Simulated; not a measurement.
# CsSb6: one candidate of a structure search, part 3 of 3

The task: take a trial cell of CsSb6 to zero force and stress.

DFT PBE, scalar-relativistic, plane waves, PAW. The steps go on from the part before.

**4. Relaxation on the finer mesh**

The end of the coarse run is made exact in the group found at a tolerance of 0.06 Å and reduced to its primitive cell.

input.yaml reads:

```yaml
crystal:
  lattice:
    - [7.3864049888, 0.0, 0.0]
    - [0.0, 7.3864049888, 0.0]
    - [0.0, 0.0, 7.3864049888]
  atoms:
    - { symbol: Cs, position: [0.0, 0.0, 0.0] }
    - { symbol: Sb, position: [0.8003361865, 0.5, 0.5] }
    - { symbol: Sb, position: [0.1996638135, 0.5, 0.5] }
    - { symbol: Sb, position: [0.5, 0.5, 0.8003361865] }
    - { symbol: Sb, position: [0.5, 0.5, 0.1996638135] }
    - { symbol: Sb, position: [0.5, 0.1996638135, 0.5] }
    - { symbol: Sb, position: [0.5, 0.8003361865, 0.5] }
basis:
  ecutwfc: 420
kpoints:
  mp_grid: { grid: [6, 6, 6] }
hamiltonian:
  xc: pbe
scf:
  occupations: { method: gaussian, width: 0.1 }
output:
  forces: true
  stress: true
  eigenvalues: true
relax:
  adjacent_minimum: "off"
  f_tol: 0.01
  max_steps: 80
  cell: { stress_tol: 0.05 }
```

Launch:

```console
$ dft run input.yaml --threads 1 --pin off --max-ram 2048MiB --backend cpu --events-out ev --progress --plain --runs-dir out
```

Log:

```text
Warning: RAYON_NUM_THREADS=1 ignored (pool sized by the plan → 1); use --threads N
Engine: dft, aarch64-unknown-linux-gnu
Pseudopotentials: kind: paw
Pseudopotential: Cs, paw, valence charge 9, recommended cutoff 420 eV (normal), Cs.paw
Pseudopotential: Sb, paw, valence charge 15, recommended cutoff 420 eV (normal), Sb.paw
Functional definition: PBE
  parameter kappa = 0.804
  parameter beta = 0.06672455060314922
  exchange = pbe_x(kappa = kappa, mu = beta*pi^2/3)
  correlation = pbe_c(beta = beta)
Crystal: 7 atoms, lattice volume = 402.995 Å³
Basis set: ecut = 420 eV, 7881 PW (Γ), exchange–correlation on 100×100×100 points (8 copies of the dense FFT grid, shifted against one another)
Bands: 60, of which v1, the nominal top of the filled ones, is band 50 counted from 1 (49 counted from 0)
Symmetry: 48 space group operations
Space group: Pm-3m (ITA 221), of the structure as read, at distance tolerance 7.4e-5 Å
k-points: 20 of 216
Non-local potential: Cs, projectors of the file, l = 0: 3, l = 1: 2, l = 2: 2, l = 3: 2
Non-local potential: Sb, projectors of the file, l = 0: 2, l = 1: 2, l = 2: 2, l = 3: 2
PAW form: soft (Blöchl's): semilocal exchange-correlation on the pseudo side does not see the compensation charge
PAW one-centre angular grid: Cs, 194 points (default); XC on 64 Gauss nodes
PAW one-centre angular grid: Sb, 590 points (default); XC on 64 Gauss nodes
Initial density: superposition of atomic densities (neutral atoms: chi_scale 0, normalization atom), corrected by the library's trained network
Initial wavefunctions: pseudopotential atomic-orbital guess
Functional: x = pbe(κ = 0.804, μ = 0.2195149727645171), c = pbe(β = 0.06672455060314922)
SCF iter   1: F=—  HF=-44575.563079 eV  |F-HF|=—  |Δ(HF+E_count)|=         —  Δρ=2.55e-3  dr2=7.96e-2  ethr=1.77e-3  ⟨swp⟩=7.0  Hψ=4688  notcnv=0
preconditioner: auto → LDOS  [metal: Δε(μ)=0.061 eV  Ē_g=7.708 eV  σ=0.100 eV  W_gap=0.33  n_scr=80 (ndim 8)  ℏωp=11.3 eV  f_vac=0.314  D(μ)=5.36/eV (n_scr^D=26)  β→1.0]
SCF iter   2: F=—  HF=-44575.567508 eV  |F-HF|=—  |Δ(HF+E_count)|=   4.43e-3  Δρ=2.74e-3  dr2=6.18e-2  ethr=8.04e-5  ⟨swp⟩=3.0  Hψ=2812  notcnv=0  defer=62
SCF iter   3: F=—  HF=-44575.552449 eV  |F-HF|=—  |Δ(HF+E_count)|=   1.51e-2  Δρ=5.31e-4  dr2=2.16e-3  ethr=6.25e-5  ⟨swp⟩=2.0  Hψ=2268  notcnv=0  defer=62
SCF iter   4: F=—  HF=-44575.552976 eV  |F-HF|=—  |Δ(HF+E_count)|=   5.26e-4  Δρ=1.44e-4  dr2=8.96e-5  ethr=2.18e-6  ⟨swp⟩=2.0  Hψ=2129  notcnv=0  defer=62
SCF iter   5: F=—  HF=-44575.552790 eV  |F-HF|=—  |Δ(HF+E_count)|=   1.86e-4  Δρ=3.54e-5  dr2=8.24e-6  ethr=9.05e-8  ⟨swp⟩=2.0  Hψ=2183  notcnv=0  defer=62
SCF iter   6: F=—  HF=-44575.552803 eV  |F-HF|=—  |Δ(HF+E_count)|=   1.30e-5  Δρ=1.12e-5  dr2=6.91e-7  ethr=8.32e-9  ⟨swp⟩=2.3  Hψ=1527  notcnv=0  defer=62
SCF iter   7: F=-44575.552803 eV  HF=-44575.552803 eV  |F-HF|=1.37e-9  |Δ(HF+E_count)|=   4.77e-7  Δρ=2.32e-6  dr2=2.11e-8  ethr=1.01e-10  ⟨swp⟩=13.9  Hψ=5521  notcnv=0
SCF 1 converged in 7 iterations: F = -44575.552803 eV  dr2 = 2.11e-8
relax step   1: F+E_penalty+E_count = -44575.55280344 eV  Δ(F+E_penalty+E_count) = +0.000e0 eV  max|allowed force component| = 5.525e-2 eV/Å  Δτ_max = 0.0000 Å  P = -0.062 GPa  Ω = 402.995 Å³  (7 SCF iters, dr2 threshold 1.00e-7 eV, accepted)
Crystal: 7 atoms, lattice volume = 402.313 Å³
Initial density: handed on by an earlier stage of this run
Initial wavefunctions: those handed on with the density
iter 1 solved again at ethr=1.50e-7 eV; its pass at ethr=3.10e-3 eV (dr2=1.49e-4 eV) is discarded
SCF iter   1: F=—  HF=-44575.553898 eV  |F-HF|=—  |Δ(HF+E_count)|=         —  Δρ=1.99e-4  dr2=9.72e-5  ethr=1.50e-7  ⟨swp⟩=3.0  Hψ=5395  notcnv=0
preconditioner: auto → LDOS  [metal: Δε(μ)=0.039 eV  Ē_g=7.734 eV  σ=0.100 eV  W_gap=0.21  n_scr=80 (ndim 8)  ℏωp=11.3 eV  f_vac=0.326  D(μ)=5.08/eV (n_scr^D=26)  β→1.0]
SCF iter   2: F=—  HF=-44575.553876 eV  |F-HF|=—  |Δ(HF+E_count)|=   2.16e-5  Δρ=7.38e-5  dr2=6.67e-5  ethr=9.82e-8  ⟨swp⟩=2.0  Hψ=2187  notcnv=0
SCF iter   3: F=—  HF=-44575.553862 eV  |F-HF|=—  |Δ(HF+E_count)|=   1.44e-5  Δρ=4.05e-5  dr2=8.73e-6  ethr=6.73e-8  ⟨swp⟩=2.0  Hψ=2187  notcnv=0
SCF iter   4: F=—  HF=-44575.553860 eV  |F-HF|=—  |Δ(HF+E_count)|=   1.46e-6  Δρ=9.65e-6  dr2=4.62e-7  ethr=8.81e-9  ⟨swp⟩=2.0  Hψ=2180  notcnv=0
SCF iter   5: F=-44575.553860 eV  HF=-44575.553860 eV  |F-HF|=4.65e-9  |Δ(HF+E_count)|=   4.12e-8  Δρ=2.32e-6  dr2=2.79e-8  ethr=1.93e-10  ⟨swp⟩=7.4  Hψ=4875  notcnv=0
SCF 2 converged in 5 iterations: F = -44575.553860 eV  dr2 = 2.79e-8
relax step   2: F+E_penalty+E_count = -44575.55386040 eV  Δ(F+E_penalty+E_count) = -1.057e-3 eV  max|allowed force component| = 6.070e-5 eV/Å  Δτ_max = 0.0055 Å  P = +0.025 GPa  Ω = 402.313 Å³  energy of the carried Pulay correction = +6.096e-5 eV  (5 SCF iters, dr2 threshold 1.91e-7 eV, accepted)
Initial wavefunctions: pseudopotential atomic-orbital guess (no wavefunctions were taken with the density)
iter 1 solved again at ethr=5.67e-7 eV; its pass at ethr=3.10e-3 eV (dr2=5.61e-4 eV) is discarded
SCF iter   1: F=—  HF=-44575.554088 eV  |F-HF|=—  |Δ(HF+E_count)|=         —  Δρ=2.64e-6  dr2=2.90e-8  ethr=5.67e-7  ⟨swp⟩=3.3  Hψ=7503  notcnv=0
eigensolver tolerance schedule: the retry pair's looser diagonalisation over-reported the residual by 19345.18 of it (diagonalisation noise at an unbounded share of the residual, at the tolerance the schedule requests for it); recorded, not acted on — ethr = c·dr2/N_el stays at c = 1.0e-1
preconditioner: auto → LDOS  [metal: Δε(μ)=0.038 eV  Ē_g=7.734 eV  σ=0.100 eV  W_gap=0.21  n_scr=80 (ndim 8)  ℏωp=11.3 eV  f_vac=0.327  D(μ)=5.08/eV (n_scr^D=26)  β→1.0]
SCF iter   2: F=—  HF=-44575.553810 eV  |F-HF|=—  |Δ(HF+E_count)|=   2.78e-4  Δρ=1.91e-6  dr2=2.21e-8  ethr=2.93e-11  ⟨swp⟩=3.8  Hψ=3279  notcnv=0
SCF iter   3: F=—  HF=-44575.553810 eV  |F-HF|=—  |Δ(HF+E_count)|=   6.83e-9  Δρ=6.04e-7  dr2=2.03e-9  ethr=2.23e-11  ⟨swp⟩=2.0  Hψ=2187  notcnv=0
SCF iter   4: F=—  HF=-44575.553810 eV  |F-HF|=—  |Δ(HF+E_count)|=  2.47e-10  Δρ=2.55e-7  dr2=3.94e-10  ethr=2.05e-12  ⟨swp⟩=2.0  Hψ=2190  notcnv=0
SCF iter   5: F=-44575.553810 eV  HF=-44575.553810 eV  |F-HF|=2.18e-11  |Δ(HF+E_count)|=  9.46e-11  Δρ=6.43e-8  dr2=2.23e-11  ethr=1.00e-12  ⟨swp⟩=6.0  Hψ=5465  notcnv=0
SCF 3 converged in 5 iterations: F = -44575.553810 eV  dr2 = 2.23e-11
relax step   3: F+E_penalty+E_count = -44575.55381031 eV  Δ(F+E_penalty+E_count) = +5.009e-5 eV  max|allowed force component| = 3.733e-5 eV/Å  Δτ_max = 0.0000 Å  P = +0.025 GPa  Ω = 402.313 Å³  stress off target by 2.50e-2 GPa  SCF on the basis re-selected at this cell (its energy is not comparable with the rows above)  (5 SCF iters)
basis re-selected at this cell: Δ(F+E_penalty+E_count) = +5.009e-5 eV, ΔP = +0.000 GPa vs the last step (what re-selecting the basis moved, of the pressure what is left beyond the Pulay correction that the steps carried, after the strain that the cell walked since its last selection, with what the two solves' SCF thresholds leave and, on support functions, any second-order correction that the steps lacked; it is no measure of the basis error at this ecutwfc). This SCF's stress stands 2.50e-2 GPa from its target on what of the cell is left free (relax.cell.stress_tol is 5.00e-2 GPa) and its largest allowed force component is 3.73e-5 eV/Å (relax.f_tol is 1.00e-2 eV/Å): within both
SCF converged after 5 iterations
Free energy (F): -44575.553810 eV
Harris-Foulkes:  -44575.553810 eV  (|F-HF|=2.18e-11)
Internal energy: -44575.528409 eV  (E = F + TS)
E sigma→0 (E₀):  -44575.541110 eV
Entropy (-TS):   -0.025401 eV (-3.629 meV/atom)
Fermi energy:    3.902882 eV
--- Per-component energies (eV) ---
  E_band       = -1612.969028
  E_kinetic    = 1377.966299
  E_local      = -16599.177334  (includes V_loc(G=0)·N_el)
  E_nonlocal   = 2199.750993
  E_hartree    = 7543.103947
  E_xc         = -1000.703618
  E_vxc        = -697.669061  (∫ρ·V_xc dr)
  E_paw        = -32514.592368  (= ΣΔE_a)
  E_vpaw       = -2980.047653  (= ΣTr[D̂ρ^β])
  E_aug_tail   = -0.000011  (compensation charges beyond the density's cutoff)
  E_ewald      = -5581.876317
  E_smearing   = -0.025401  (= −TS)
  E_closure    = 0.000000  (closes the sum)
  Σ components = -44575.553810   (vs F -44575.553810, Δ=0.00e0)
--- Forces (eV/Å), atoms counted from 1 ---
  atom   1  Cs    -0.00000000    -0.00000000    -0.00000000
  atom   2  Sb    -0.00003733    -0.00000000    -0.00000000
  atom   3  Sb     0.00003733     0.00000000     0.00000000
  atom   4  Sb     0.00000000    -0.00000000    -0.00003733
  atom   5  Sb    -0.00000000     0.00000000     0.00003733
  atom   6  Sb    -0.00000000     0.00003733    -0.00000000
  atom   7  Sb     0.00000000    -0.00003733     0.00000000
  max |Σ_I F_I| component: 1.68e-17 eV/Å
--- Stress (GPa, compression-positive) ---
        0.024977      -0.000000       0.000000
       -0.000000       0.024977       0.000000
        0.000000       0.000000       0.024977
  P = ⅓ Tr σ = 0.0250 GPa (0.250 kbar)
--- Band table (eV; the first three rows and the last of 20) ---
  k-point 0: bands = ["-25.2718", "-25.2013", "-25.2013", "-25.1754", "-25.1754", "-25.1754", "-25.1737", "-25.1737", "-25.1737", "-25.1571", "-25.1571", "-25.1571", "-25.0979", "-25.0968", "-25.0968", "-25.0880", "-25.0880", "-25.0880", "-25.0743", "-25.0743", "-25.0743", "-25.0601", "-25.0601", "-25.0554", "-25.0554", "-25.0554", "-25.0544", "-25.0544", "-25.0544", "-25.0338", "-19.6393", "-7.8497", "-6.3936", "-6.3936", "-6.3936", "-4.9585", "-4.9585", "-4.6902", "-4.6902", "-4.6902", "-1.3575", "1.5274", "1.5274", "1.5274", "2.5473", "2.5473", "2.5473", "3.0065", "3.0065", "3.0065", "4.3822", "4.3822", "5.2313", "5.9146", "5.9146", "5.9146", "6.5620", "6.5620", "7.3993", "7.3993"]
  k-point 1: bands = ["-25.2690", "-25.2093", "-25.2013", "-25.1850", "-25.1850", "-25.1737", "-25.1697", "-25.1693", "-25.1693", "-25.1573", "-25.1498", "-25.1498", "-25.0983", "-25.0968", "-25.0961", "-25.0885", "-25.0878", "-25.0878", "-25.0744", "-25.0744", "-25.0734", "-25.0607", "-25.0607", "-25.0606", "-25.0601", "-25.0554", "-25.0552", "-25.0514", "-25.0514", "-25.0334", "-19.6393", "-7.8174", "-6.3938", "-6.3935", "-6.3935", "-5.3949", "-4.9581", "-4.6873", "-4.6873", "-4.2533", "-1.1971", "1.3499", "1.3499", "1.5297", "2.1265", "2.6395", "2.6395", "2.9750", "3.2280", "3.2280", "4.0369", "4.3833", "5.4532", "5.8963", "5.8963", "6.3218", "6.7130", "6.7427", "7.1835", "7.1835"]
  k-point 2: bands = ["-25.2614", "-25.2234", "-25.2013", "-25.1932", "-25.1932", "-25.1737", "-25.1684", "-25.1684", "-25.1622", "-25.1576", "-25.1377", "-25.1377", "-25.0990", "-25.0970", "-25.0948", "-25.0893", "-25.0868", "-25.0868", "-25.0750", "-25.0750", "-25.0716", "-25.0676", "-25.0676", "-25.0618", "-25.0601", "-25.0568", "-25.0554", "-25.0497", "-25.0497", "-25.0327", "-19.6393", "-7.7447", "-6.3937", "-6.3933", "-6.3933", "-5.8079", "-4.9574", "-4.6816", "-4.6816", "-3.8594", "-0.6933", "1.1067", "1.1067", "1.1767", "1.5342", "2.6861", "2.6861", "2.9154", "3.6454", "3.7728", "3.7728", "4.3854", "5.8506", "5.8506", "6.0239", "6.6388", "6.6388", "6.6517", "7.0558", "7.0612"]
  k-point 19: bands = ["-25.2285", "-25.2285", "-25.2285", "-25.2122", "-25.2122", "-25.2122", "-25.1449", "-25.1283", "-25.1283", "-25.1283", "-25.1229", "-25.1229", "-25.1229", "-25.1018", "-25.0957", "-25.0957", "-25.0957", "-25.0930", "-25.0930", "-25.0731", "-25.0731", "-25.0711", "-25.0711", "-25.0711", "-25.0640", "-25.0640", "-25.0473", "-25.0473", "-25.0473", "-25.0299", "-19.6393", "-7.2990", "-6.3948", "-6.3948", "-6.3948", "-5.9571", "-5.9571", "-5.9571", "-2.6214", "-2.6214", "0.4240", "0.4240", "0.4240", "0.6154", "0.6154", "0.6154", "2.7260", "4.6051", "4.6051", "4.6051", "4.6708", "4.6708", "4.6708", "5.2622", "5.2622", "5.2622", "5.6826", "7.4570", "7.4570", "7.4570"]
--- Relaxed structure (2 steps of the walk, 2 accepted, 1 SCFs on fresh bases) ---
  F+E_penalty+E_count = -44575.55381031 eV   max|allowed force component| = 3.733e-5 eV/Å   (the final SCF, on the basis selected at the relaxed cell)
  cell:  # Å, volume = 402.3135 Å³
    - [7.382240522242348, 4.012354050806741e-36, 1.6049416203226965e-35]
    - [4.012354050806741e-36, 7.382240522242348, 0.0]
    - [1.6049416203226965e-35, 0.0, 7.382240522242348]
  atoms:
    - { symbol: Cs, position: [5.032576195071023e-20, -3.39504980509012e-36, 7.372108148195689e-37] }
    - { symbol: Sb, position: [0.7995948715171891, 0.49999999999999994, 0.49999999999999994] }
    - { symbol: Sb, position: [0.20040512848281092, 0.49999999999999994, 0.49999999999999994] }
    - { symbol: Sb, position: [0.49999999999999994, 0.49999999999999994, 0.7995948715171891] }
    - { symbol: Sb, position: [0.49999999999999994, 0.49999999999999994, 0.20040512848281092] }
    - { symbol: Sb, position: [0.49999999999999994, 0.20040512848281092, 0.49999999999999994] }
    - { symbol: Sb, position: [0.49999999999999994, 0.7995948715171891, 0.49999999999999994] }
```

Wall time 3.4 min (1 thread of Arm Neoverse N1, shared host); peak memory 0.8 GiB.

Step by step:

```csv
step,E - E(step 1) (eV/cell),largest force component (eV/Å),pressure (GPa),volume (Å³)
1,0.0000,0.0552,-0.06,402.99
2,-0.0011,0.0001,0.02,402.31
3,-0.0010,0.0000,0.02,402.31
```

Step 1 is the start. Step 3 repeats the geometry before it on a plane-wave basis chosen anew for that cell, so its energy need not be comparable with the rows above.

|  | before | after | change |
| --- | --- | --- | --- |
| a (Å) | 7.386 | 7.382 | -0.1 % |
| b (Å) | 7.386 | 7.382 | -0.1 % |
| c (Å) | 7.386 | 7.382 | -0.1 % |
| volume (Å³/atom) | 57.57 | 57.47 | -0.2 % |
| shortest distance (Å) | 2.950 | 2.959 | +0.3 % |
| space group (0.01 Å) | Pm-3m | Pm-3m | same |

Forces and stress were held to the start's 48 operations: a distortion of lower symmetry was not tested.

**5. Outcome**

What follows sums up all 3 parts. Changes of volume or cell count from the first structure of part 1.

| quantity | value |
| --- | --- |
| symmetry at the end (tolerance 0.05 Å) | space group Pm-3m (No. 221) |
| conventional cell | a = 7.382 Å, b = 7.382 Å, c = 7.382 Å, α = 90.00°, β = 90.00°, γ = 90.00° |
| volume | 57.47 Å³/atom |
| energy over the elements | +0.31 eV/atom |
| gap on the mesh | none (metal) |

The space group Pm-3m (No. 221) is kept, and the volume per atom grows by 86.5 % from the first guess. With a positive formation energy it can't be a ground state. No finished test with a distortion of lower symmetry is shown, so the end may be a saddle point. Spin-orbit coupling is left out for Sb.
